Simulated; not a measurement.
**The gold atom (doublet): density functionals in def2-QZVPP**

Aim: run the gold atom (doublet) with a set of functionals in one basis and compare levels, spin and time.

Method: def2-QZVPP, all electrons in the functionals, frozen cores in the correlation of double hybrids and RPA; program: unnamed code, Gaussian basis.

To be run: SPW92, PBE, BLYP, revPBE, r2SCAN, B97M-V, PBE0, B3LYP, r2SCANh, r2SCAN0, BHLYP, CAM-B3LYP, wB97X-V, wB97M-V, HSE06, B2PLYP, PBE-QIDH.

**1. The atom**

A free atom, in its lowest state of this spin that the program finds. No spin-orbit coupling is included. Elements past krypton take def2 core potentials.

1 atom, charge 0, spin multiplicity 2.

No dispersion term is added; B97M-V, wB97X-V, wB97M-V hold VV10 nonlocal correlation. B3LYP takes the VWN-RPA correlation. HSE06 is the plane-wave form.

**2. SPW92 (unrestricted)**

in.yaml reads:

```yaml
crystal:
  periodic: [false, false, false]
  atoms:
    - {symbol: Au, position_ang: [0.000000, 0.000000, 0.000000]}
basis:
  gaussian: {orbitals: "def2-QZVPP.json"}
magnetization: {spin_polarized: true, initial_magnetization: 1}
hamiltonian: {xc: {name: SPW92}}
```

Run with:

```
$ dft run in.yaml --threads 1 --pin off --events-out ev --progress --plain --max-ram 2611MiB
```

Log:

```text
Functional definition: SPW92
  name "SPW92"
  cite "Dirac, Proc. Camb. Phil. Soc. 26, 376 (1930) doi:10.1017/S0305004100016108"
  cite "Slater, Phys. Rev. 81, 385 (1951) doi:10.1103/PhysRev.81.385"
  cite "Perdew & Wang, Phys. Rev. B 45, 13244 (1992) doi:10.1103/PhysRevB.45.13244"
  exchange = slater_x
  correlation = pw_c
415 factors; their error is unknown
mean field evaluation 1: about -3686.5137 eV, gradient 1.2e1 eV
mean field evaluation 2: about -3680.8418 eV, gradient 3.7e1 eV
mean field evaluation 4: about -3687.0426 eV, gradient 1.6e0 eV
mean field evaluation 8: about -3687.0506 eV, gradient 2.0e-3 eV
mean field evaluation 16: about -3685.8084 eV, gradient 3.6e0 eV
mean field evaluation 32: about -3686.2775 eV, gradient 3.0e0 eV
mean field -3687.05055264 eV, -135.4966086367 hartree, gradient 4.3e-5 eV, S^2 0.750692; 4 other end points of the search recorded, 0 dependent functions left out
reference -3687.05058381 eV, -135.4966097822 hartree; 10, 9 occupied and 78, 79 virtual orbitals, 415 factors
Total energy: -3687.05058381 eV, -135.4966097822 hartree
```

It took 2.3 s on 1 thread of Intel Xeon, shared host.

From the report: ⟨S²⟩ of the determinant 0.751 (pure doublet: 0.75).

**3. PBE (unrestricted)**

Changes to in.yaml since step 2:

```diff
@@ -7,2 +7,3 @@
 magnetization: {spin_polarized: true, initial_magnetization: 1}
-hamiltonian: {xc: {name: SPW92}}
+hamiltonian: {xc: {name: PBE}}
+output: {orbitals: {seedname: orbitals}}
```

The command is unchanged.

Log:

```text
Functional definition: PBE
  name "PBE"
  cite "Perdew, Burke & Ernzerhof, Phys. Rev. Lett. 77, 3865 (1996) doi:10.1103/PhysRevLett.77.3865"
  parent pbe
  parameter kappa = 0.804
  parameter beta = 0.06672455060314922
  exchange = pbe_x(kappa = kappa, mu = beta*pi^2/3)
  correlation = pbe_c(beta = beta)
415 factors; their error is unknown
mean field evaluation 1: about -3692.9837 eV, gradient 1.6e1 eV
mean field evaluation 2: about -3685.9430 eV, gradient 4.4e1 eV
mean field evaluation 4: about -3693.8360 eV, gradient 1.4e0 eV
mean field evaluation 8: about -3693.8424 eV, gradient 3.0e-3 eV
mean field evaluation 16: about -3692.5448 eV, gradient 3.7e0 eV
mean field evaluation 32: about -3691.1503 eV, gradient 1.7e1 eV
mean field -3693.84238513 eV, -135.7462038774 hartree, gradient 4.8e-5 eV, S^2 0.751128; 4 other end points of the search recorded, 0 dependent functions left out
reference -3693.84242446 eV, -135.7462053226 hartree; 10, 9 occupied and 78, 79 virtual orbitals, 415 factors
Total energy: -3693.84242446 eV, -135.7462053226 hartree
```

Wall time 4.8 s (1 thread of Intel Xeon, shared host).

From the report: ⟨S²⟩ of the determinant 0.751 (pure doublet: 0.75).

**4. BLYP (unrestricted)**

Changes to in.yaml since step 3:

```diff
@@ -7,3 +7,2 @@
 magnetization: {spin_polarized: true, initial_magnetization: 1}
-hamiltonian: {xc: {name: PBE}}
-output: {orbitals: {seedname: orbitals}}
+hamiltonian: {xc: {name: BLYP}}
```

Launched as before.

Log:

```text
Functional definition: BLYP
  name "BLYP"
  cite "Becke, Phys. Rev. A 38, 3098 (1988) doi:10.1103/PhysRevA.38.3098"
  cite "Lee, Yang & Parr, Phys. Rev. B 37, 785 (1988) doi:10.1103/PhysRevB.37.785"
  parameter beta = 0.0042
  parameter a = 0.04918
  parameter b = 0.132
  parameter c = 0.2533
  parameter d = 0.349
  exchange = b88_x(beta = beta)
  correlation = lyp_c(a = a, b = b, c = c, d = d)
415 factors; their error is unknown
mean field evaluation 1: about -3691.6027 eV, gradient 1.6e1 eV
mean field evaluation 2: about -3684.2406 eV, gradient 4.5e1 eV
mean field evaluation 4: about -3692.4660 eV, gradient 1.3e0 eV
mean field evaluation 8: about -3692.4711 eV, gradient 1.3e-3 eV
mean field evaluation 16: about -3691.2826 eV, gradient 3.6e0 eV
mean field -3692.47109738 eV, -135.6958099820 hartree, gradient 1.1e-5 eV, S^2 0.750577; 1 other end points of the search recorded, 0 dependent functions left out
reference -3692.47131401 eV, -135.6958179430 hartree; 10, 9 occupied and 78, 79 virtual orbitals, 415 factors
Total energy: -3692.47131401 eV, -135.6958179430 hartree
```

Run time: 2.4 s. Hardware: 1 thread of Intel Xeon, shared host.

From the report: ⟨S²⟩ of the determinant 0.751 (pure doublet: 0.75).

**5. revPBE (unrestricted)**

Changes to in.yaml since step 4:

```diff
@@ -7,2 +7,2 @@
 magnetization: {spin_polarized: true, initial_magnetization: 1}
-hamiltonian: {xc: {name: BLYP}}
+hamiltonian: {xc: {name: revPBE}}
```

Launched as before.

Log:

```text
Functional definition: revPBE
  name "revPBE"
  cite "Zhang & Yang, Phys. Rev. Lett. 80, 890 (1998) doi:10.1103/PhysRevLett.80.890"
  cite "Perdew, Burke & Ernzerhof, Phys. Rev. Lett. 77, 3865 (1996) doi:10.1103/PhysRevLett.77.3865"
  parameter kappa = 1.245
  parameter beta = 0.06672455060314922
  exchange = pbe_x(kappa = kappa, mu = beta*pi^2/3)
  correlation = pbe_c(beta = beta)
415 factors; their error is unknown
mean field evaluation 1: about -3694.2915 eV, gradient 1.7e1 eV
mean field evaluation 2: about -3686.9811 eV, gradient 4.5e1 eV
mean field evaluation 4: about -3695.2056 eV, gradient 1.4e0 eV
mean field evaluation 8: about -3695.2118 eV, gradient 4.2e-3 eV
mean field evaluation 16: about -3693.8476 eV, gradient 4.1e0 eV
mean field evaluation 32: about -3692.4522 eV, gradient 1.7e1 eV
mean field -3695.21183342 eV, -135.7965301735 hartree, gradient 4.5e-5 eV, S^2 0.751399; 4 other end points of the search recorded, 0 dependent functions left out
reference -3695.21188206 eV, -135.7965319612 hartree; 10, 9 occupied and 78, 79 virtual orbitals, 415 factors
Total energy: -3695.21188206 eV, -135.7965319612 hartree
```

Run time: 4.7 s. Hardware: 1 thread of Intel Xeon, shared host.

From the report: ⟨S²⟩ of the determinant 0.751 (pure doublet: 0.75).

**6. r2SCAN (unrestricted)**

Changes to in.yaml since step 5:

```diff
@@ -7,2 +7,2 @@
 magnetization: {spin_polarized: true, initial_magnetization: 1}
-hamiltonian: {xc: {name: revPBE}}
+hamiltonian: {xc: {name: r2SCAN}}
```

Launched as before.

Log:

```text
Functional definition: r2SCAN
  name "r2SCAN"
  cite "Furness, Kaplan, Ning, Perdew & Sun, J. Phys. Chem. Lett. 11, 8208 (2020) doi:10.1021/acs.jpclett.0c02405"
  cite "Furness, Kaplan, Ning, Perdew & Sun, J. Phys. Chem. Lett. 11, 9248 (2020) doi:10.1021/acs.jpclett.0c03077"
  parent r2scan
  parameter k0 = 0.174
  parameter k1 = 0.065
  parameter a1 = 4.9479
  exchange = r2scan_x(k0 = k0, k1 = k1, a1 = a1)
  correlation = r2scan_c
415 factors; their error is unknown
mean field evaluation 1: about -3693.2354 eV, gradient 1.7e1 eV
mean field evaluation 2: about -3692.0392 eV, gradient 2.7e1 eV
mean field evaluation 4: about -3694.1951 eV, gradient 1.0e-1 eV
mean field evaluation 8: about -3694.1939 eV, gradient 4.5e-4 eV
mean field evaluation 16: about -3694.0535 eV, gradient 6.4e0 eV
mean field -3694.19386035 eV, -135.7591203532 hartree, gradient 2.7e-5 eV, S^2 0.753101; 1 other end points of the search recorded, 0 dependent functions left out
reference -3694.19387784 eV, -135.7591209960 hartree; 10, 9 occupied and 78, 79 virtual orbitals, 415 factors
Total energy: -3694.19387784 eV, -135.7591209960 hartree
```

Wall time 3.9 s (1 thread of Intel Xeon, shared host).

From the report: ⟨S²⟩ of the determinant 0.753 (pure doublet: 0.75).

**7. B97M-V (unrestricted)**

Changes to in.yaml since step 6:

```diff
@@ -7,2 +7,2 @@
 magnetization: {spin_polarized: true, initial_magnetization: 1}
-hamiltonian: {xc: {name: r2SCAN}}
+hamiltonian: {xc: {name: B97M-V}}
```

Same command.

Log, shortened:

```text
Functional definition: B97M-V
  name "B97M-V"
  cite "Mardirossian & Head-Gordon, J. Chem. Phys. 142, 074111 (2015) doi:10.1063/1.4907719"
  cite "Becke, J. Chem. Phys. 107, 8554 (1997) doi:10.1063/1.475007"
  cite "Vydrov & Van Voorhis, J. Chem. Phys. 133, 244103 (2010) doi:10.1063/1.3521275"
  # Of w^i u^j: cxij and so on, Table III.
[...]
  gx(w, u) = cx00 + cx01*u + cx02*u^2 + (cx10 + cx11*u)*w
  gss(w, u) = css00 + css02*u^2 + css10*w + (css32*w^3 + css42*w^4)*u^2
  gos(w, u) = cos00 + cos01*u + cos03*u^3 + cos10*w + cos32*w^3*u^2
[...]
      + integral(e_c_pw_mod_opposite_spin*gos(b97_w_opposite, b97_u_opposite)) + vv10(b, c)
415 factors; their error is unknown
[...]
mean field -3692.36917467 eV, -135.6920643915 hartree, gradient 6.8e-5 eV, S^2 0.750881; 4 other end points of the search recorded, 0 dependent functions left out
reference -3692.36922870 eV, -135.6920663768 hartree; 10, 9 occupied and 78, 79 virtual orbitals, 415 factors
Total energy: -3692.36922870 eV, -135.6920663768 hartree
```

Wall time 16 s (1 thread of Intel Xeon, shared host); peak memory 0.25 GiB.

From the report: ⟨S²⟩ of the determinant 0.751 (pure doublet: 0.75).

**8. PBE0 (unrestricted)**

Changes to in.yaml since step 7:

```diff
@@ -7,2 +7,3 @@
 magnetization: {spin_polarized: true, initial_magnetization: 1}
-hamiltonian: {xc: {name: B97M-V}}
+hamiltonian: {xc: {name: PBE0}}
+output: {orbitals: {seedname: orbitals}}
```

Launched as before.

Log:

```text
Functional definition: PBE0
  name "PBE0"
  cite "Adamo & Barone, J. Chem. Phys. 110, 6158 (1999) doi:10.1063/1.478522"
  cite "Perdew, Burke & Ernzerhof, Phys. Rev. Lett. 77, 3865 (1996) doi:10.1103/PhysRevLett.77.3865"
  parent pbe
  parameter a = 0.25
  parameter kappa = 0.804
  parameter beta = 0.06672455060314922
  exchange = (1 - a)*pbe_x(kappa = kappa, mu = beta*pi^2/3) + a*exact_x
  correlation = pbe_c(beta = beta)
486 factors; their error is unknown
mean field evaluation 1: about -3691.7475 eV, gradient 1.6e1 eV
mean field evaluation 2: about -3691.1862 eV, gradient 2.2e1 eV
mean field evaluation 4: about -3692.6361 eV, gradient 5.0e-2 eV
mean field evaluation 8: about -3692.6514 eV, gradient 7.1e-4 eV
mean field -3692.65140783 eV, -135.7024362688 hartree, gradient 1.3e-5 eV, S^2 0.751325; 0 other end points of the search recorded, 0 dependent functions left out
reference -3692.65143721 eV, -135.7024373486 hartree; 10, 9 occupied and 78, 79 virtual orbitals, 486 factors
Total energy: -3692.65143721 eV, -135.7024373486 hartree
```

Run time: 1.6 s. Hardware: 1 thread of Intel Xeon, shared host.

From the report: ⟨S²⟩ of the determinant 0.751 (pure doublet: 0.75).

**9. B3LYP (unrestricted)**

Changes to in.yaml since step 8:

```diff
@@ -7,3 +7,2 @@
 magnetization: {spin_polarized: true, initial_magnetization: 1}
-hamiltonian: {xc: {name: PBE0}}
-output: {orbitals: {seedname: orbitals}}
+hamiltonian: {xc: {name: B3LYP}}
```

Launched as before.

Log:

```text
Functional definition: B3LYP
  name "B3LYP"
  cite "Stephens, Devlin, Chabalowski & Frisch, J. Phys. Chem. 98, 11623 (1994) doi:10.1021/j100096a001"
  cite "Becke, Phys. Rev. A 38, 3098 (1988) doi:10.1103/PhysRevA.38.3098"
  cite "Lee, Yang & Parr, Phys. Rev. B 37, 785 (1988) doi:10.1103/PhysRevB.37.785"
  cite "Vosko, Wilk & Nusair, Can. J. Phys. 58, 1200 (1980) doi:10.1139/p80-159"
  parameter a0 = 0.2
  parameter ax = 0.72
  parameter ac = 0.81
  exchange = (1 - a0 - ax)*slater_x + ax*b88_x + a0*exact_x
  correlation = (1 - ac)*vwn_rpa_c + ac*lyp_c
481 factors; their error is unknown
mean field evaluation 1: about -3693.3300 eV, gradient 1.7e1 eV
mean field evaluation 2: about -3692.4615 eV, gradient 2.5e1 eV
mean field evaluation 4: about -3694.2299 eV, gradient 3.4e-2 eV
mean field evaluation 8: about -3694.2421 eV, gradient 1.2e-3 eV
mean field -3694.24206190 eV, -135.7608917275 hartree, gradient 8.6e-6 eV, S^2 0.750629; 0 other end points of the search recorded, 0 dependent functions left out
reference -3694.24222488 eV, -135.7608977171 hartree; 10, 9 occupied and 78, 79 virtual orbitals, 481 factors
Total energy: -3694.24222488 eV, -135.7608977171 hartree
```

Wall time 2 s (1 thread of Intel Xeon, shared host).

From the report: ⟨S²⟩ of the determinant 0.751 (pure doublet: 0.75).

[end of part 1 of 2]
